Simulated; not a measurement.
# Ca3CS2: a trial structure relaxed, part 3 of 3

The task: take a trial cell of Ca3CS2 to zero force and stress.

DFT PBE, scalar-relativistic, plane waves, PAW.

## 7. The same system, input altered

Input file input.yaml:

```yaml
crystal:
  lattice:
    - [7.109047877, 0.0, 0.0]
    - [-3.5545239385, 6.1566160582, 0.0]
    - [0.0, 0.0, 3.7004325431]
  atoms:
    - { symbol: Ca, position: [0.0, 0.5, 0.5] }
    - { symbol: Ca, position: [0.5, 0.5, 0.5] }
    - { symbol: Ca, position: [0.5, 0.0, 0.5] }
    - { symbol: C, position: [0.0, 0.0, 0.0], spin: 1.78 }
    - { symbol: S, position: [0.6666666667, 0.3333333333, 0.0] }
    - { symbol: S, position: [0.3333333333, 0.6666666667, 0.0] }
basis:
  ecutwfc: 420
kpoints:
  mp_grid: { grid: [6, 6, 10] }
hamiltonian:
  xc: pbe
scf:
  occupations: { method: gaussian, width: 0.1 }
  mixing: { algorithm: anderson, beta: 1.0, ndim: 1, preconditioner: none }
  max_iter: 80
output:
  forces: true
  eigenvalues: true
  stress: true
magnetization:
  spin_polarized: true
```

On the command line:

```bash
> dft run input.yaml --threads 1 --pin off --max-ram 2048MiB --backend cpu --events-out ev --progress --plain --runs-dir out
```

What it wrote:

```text
Warning: RAYON_NUM_THREADS=1 ignored (pool sized by the plan → 1); use --threads N
Engine: dft, aarch64-unknown-linux-gnu
Pseudopotentials: kind: paw
Pseudopotential: Ca, paw, valence charge 10, recommended cutoff 420 eV (normal), Ca.paw
Pseudopotential: C, paw, valence charge 4, recommended cutoff 420 eV (normal), C.paw
Pseudopotential: S, paw, valence charge 6, recommended cutoff 420 eV (normal), S.paw
Functional definition: PBE
  parameter kappa = 0.804
  parameter beta = 0.06672455060314922
  exchange = pbe_x(kappa = kappa, mu = beta*pi^2/3)
  correlation = pbe_c(beta = beta)
Crystal: 6 atoms, lattice volume = 161.959 Å³
Basis set: ecut = 420 eV, 3163 PW (Γ), exchange–correlation on 96×96×50 points (8 copies of the dense FFT grid, shifted against one another)
Bands: 30, of which v1, the nominal top of the filled ones, is band 23 counted from 1 (22 counted from 0)
Symmetry: 24 space group operations
Space group: P6/mmm (ITA 191), of the structure as read, at distance tolerance 5.5e-5 Å
Magnetic group: BNS 191.233 (UNI 1463), of the structure as read, at distance tolerance 5.5e-5 Å
k-points: 42 of 360
Non-local potential: Ca, projectors of the file, l = 0: 3, l = 1: 2, l = 2: 2
Non-local potential: C, projectors of the file, l = 0: 2, l = 1: 2, l = 2: 1
Non-local potential: S, projectors of the file, l = 0: 2, l = 1: 2, l = 2: 2
PAW form: soft (Blöchl's): semilocal exchange-correlation on the pseudo side does not see the compensation charge
PAW one-centre angular grid: Ca, 110 points (default); XC on 64 Gauss nodes
PAW one-centre angular grid: C, 110 points (default); XC on 64 Gauss nodes
PAW one-centre angular grid: S, 110 points (default); XC on 64 Gauss nodes
Starting moments: Σ|m| = 1.78 μB on 1 of 6 sites
Initial wavefunctions: pseudopotential atomic-orbital guess
Functional: x = pbe(κ = 0.804, μ = 0.2195149727645171), c = pbe(β = 0.06672455060314922)
SCF iter   1: F=—  HF=-7508.876241 eV  |F-HF|=—  |Δ(HF+E_count)|=         —  Δρ=3.54e-2 (↑3.54e-2 ↓2.18e-2)  dr2=1.34e1  dr2_m=1.81e-1  M=1.671 μB ∫|m|=1.689 μB  β_m=1.00  ethr=3.10e-3  ⟨swp⟩=10.2  Hψ=13971  notcnv=0
SCF iter   2: F=—  HF=-7550.381008 eV  |F-HF|=—  |Δ(HF+E_count)|=    4.15e1  Δρ=1.21e-1 (↑9.37e-2 ↓1.21e-1)  dr2=1.87e2  dr2_m=3.66e-1  M=0.092 μB ∫|m|=0.138 μB  β_m=1.00  ethr=3.10e-3  ⟨swp⟩=7.6  Hψ=13363  notcnv=0  defer=75
SCF iter   3: F=—  HF=-7826.608696 eV  |F-HF|=—  |Δ(HF+E_count)|=    2.76e2  Δρ=1.65e-1 (↑1.65e-1 ↓1.63e-1)  dr2=5.46e2  dr2_m=2.83e-3  M=0.003 μB ∫|m|=0.012 μB  β_m=1.00  ethr=3.10e-3  ⟨swp⟩=15.2  Hψ=18750  notcnv=0  defer=256
SCF iter   4: F=—  HF=-8126.117959 eV  |F-HF|=—  |Δ(HF+E_count)|=    3.00e2  Δρ=3.62e-1 (↑3.62e-1 ↓3.62e-1)  dr2=3.53e3  dr2_m=7.37e-6  M=-0.001 μB ∫|m|=0.004 μB  β_m=1.00  ethr=3.10e-3  ⟨swp⟩=18.0  Hψ=39012  notcnv=0  defer=125
SCF iter   5: F=—  HF=-10799.591517 eV  |F-HF|=—  |Δ(HF+E_count)|=    2.67e3  Δρ=4.31e-1 (↑4.31e-1 ↓4.31e-1)  dr2=4.18e3  dr2_m=2.08e-5  M=0.011 μB ∫|m|=0.011 μB  β_m=1.00  ethr=3.10e-3  ⟨swp⟩=30.2  Hψ=65487  notcnv=8  defer=339
SCF iter   6: F=—  HF=-8750.254774 eV  |F-HF|=—  |Δ(HF+E_count)|=    2.05e3  Δρ=4.05e-1 (↑4.05e-1 ↓4.05e-1)  dr2=3.45e3  dr2_m=3.24e-4  M=0.050 μB ∫|m|=0.050 μB  β_m=1.00  ethr=3.10e-3  ⟨swp⟩=20.0  Hψ=51953  notcnv=0  defer=38
SCF iter   7: F=—  HF=-10093.629988 eV  |F-HF|=—  |Δ(HF+E_count)|=    1.34e3  Δρ=4.06e-1 (↑4.06e-1 ↓4.06e-1)  dr2=3.50e3  dr2_m=3.09e-4  M=-0.004 μB ∫|m|=0.005 μB  β_m=1.00  ethr=3.10e-3  ⟨swp⟩=26.8  Hψ=68747  notcnv=5  defer=193
SCF iter   8: F=—  HF=-8803.376779 eV  |F-HF|=—  |Δ(HF+E_count)|=    1.29e3  Δρ=4.03e-1 (↑4.03e-1 ↓4.03e-1)  dr2=3.46e3  dr2_m=1.99e-5  M=-0.009 μB ∫|m|=0.010 μB  β_m=1.00  ethr=3.10e-3  ⟨swp⟩=19.0  Hψ=49900  notcnv=2  defer=26
SCF iter   9: F=—  HF=-10053.153815 eV  |F-HF|=—  |Δ(HF+E_count)|=    1.25e3  Δρ=4.08e-1 (↑4.08e-1 ↓4.08e-1)  dr2=3.52e3  dr2_m=2.03e-5  M=0.004 μB ∫|m|=0.005 μB  β_m=1.00  ethr=3.10e-3  ⟨swp⟩=25.8  Hψ=67874  notcnv=4  defer=174
SCF iter  10: F=—  HF=-8867.888035 eV  |F-HF|=—  |Δ(HF+E_count)|=    1.19e3  Δρ=4.08e-1 (↑4.07e-1 ↓4.08e-1)  dr2=3.51e3  dr2_m=6.72e-4  M=-0.074 μB ∫|m|=0.074 μB  β_m=1.00  ethr=3.10e-3  ⟨swp⟩=19.0  Hψ=50081  notcnv=0  defer=31
SCF iter  11: F=—  HF=-10052.455226 eV  |F-HF|=—  |Δ(HF+E_count)|=    1.18e3  Δρ=4.71e-1 (↑4.70e-1 ↓4.71e-1)  dr2=4.27e3  dr2_m=6.68e-4  M=0.000 μB ∫|m|=0.002 μB  β_m=1.00  ethr=3.10e-3  ⟨swp⟩=26.9  Hψ=70870  notcnv=0  defer=187
SCF iter  12: F=—  HF=-9601.869656 eV  |F-HF|=—  |Δ(HF+E_count)|=    4.51e2  Δρ=4.83e-1 (↑4.83e-1 ↓4.83e-1)  dr2=3.71e3  dr2_m=5.50e-5  M=0.022 μB ∫|m|=0.023 μB  β_m=1.00  ethr=3.10e-3  ⟨swp⟩=25.1  Hψ=56697  notcnv=0  defer=355
```

Wall time 2.8 min (1 thread of Arm Neoverse V2, shared host).

## 8. Diagnosis

The clock ran out. It gives no final result.

Look at the input: scf.mixing.algorithm is anderson; scf.mixing.beta is 1.0; scf.mixing.ndim is 1; scf.mixing.preconditioner is none. The density mixing is far too aggressive for this system. Several mixing settings were changed at once, so this run can't tell how much each is to blame.

Remedy: delete scf.mixing.algorithm, scf.mixing.beta, scf.mixing.ndim and scf.mixing.preconditioner (the default then holds).

## 9. Outcome

This closing draws on all 3 parts. Changes of volume or cell count from the first structure of part 1.

| quantity | value |
| --- | --- |
| symmetry at the end (tolerance 0.05 Å) | space group P6/mmm (No. 191) |
| conventional cell | a = 7.109 Å, b = 7.109 Å, c = 3.700 Å, α = 90.00°, β = 90.00°, γ = 120.00° |
| volume | 26.99 Å³/atom |
| energy over the elements | -0.27 eV/atom |
| gap on the mesh | none (metal) |
| total moment | 1.58 μB/cell |

**Reading.** The space group P6/mmm (No. 191) is kept, and the volume per atom grows by 22.5 % from the first guess. It lies below the elements, which doesn't yet make it stable: competing phases were not computed in this session. No finished test with a distortion of lower symmetry is shown, so the end may be a saddle point. Other magnetic orders were not searched.
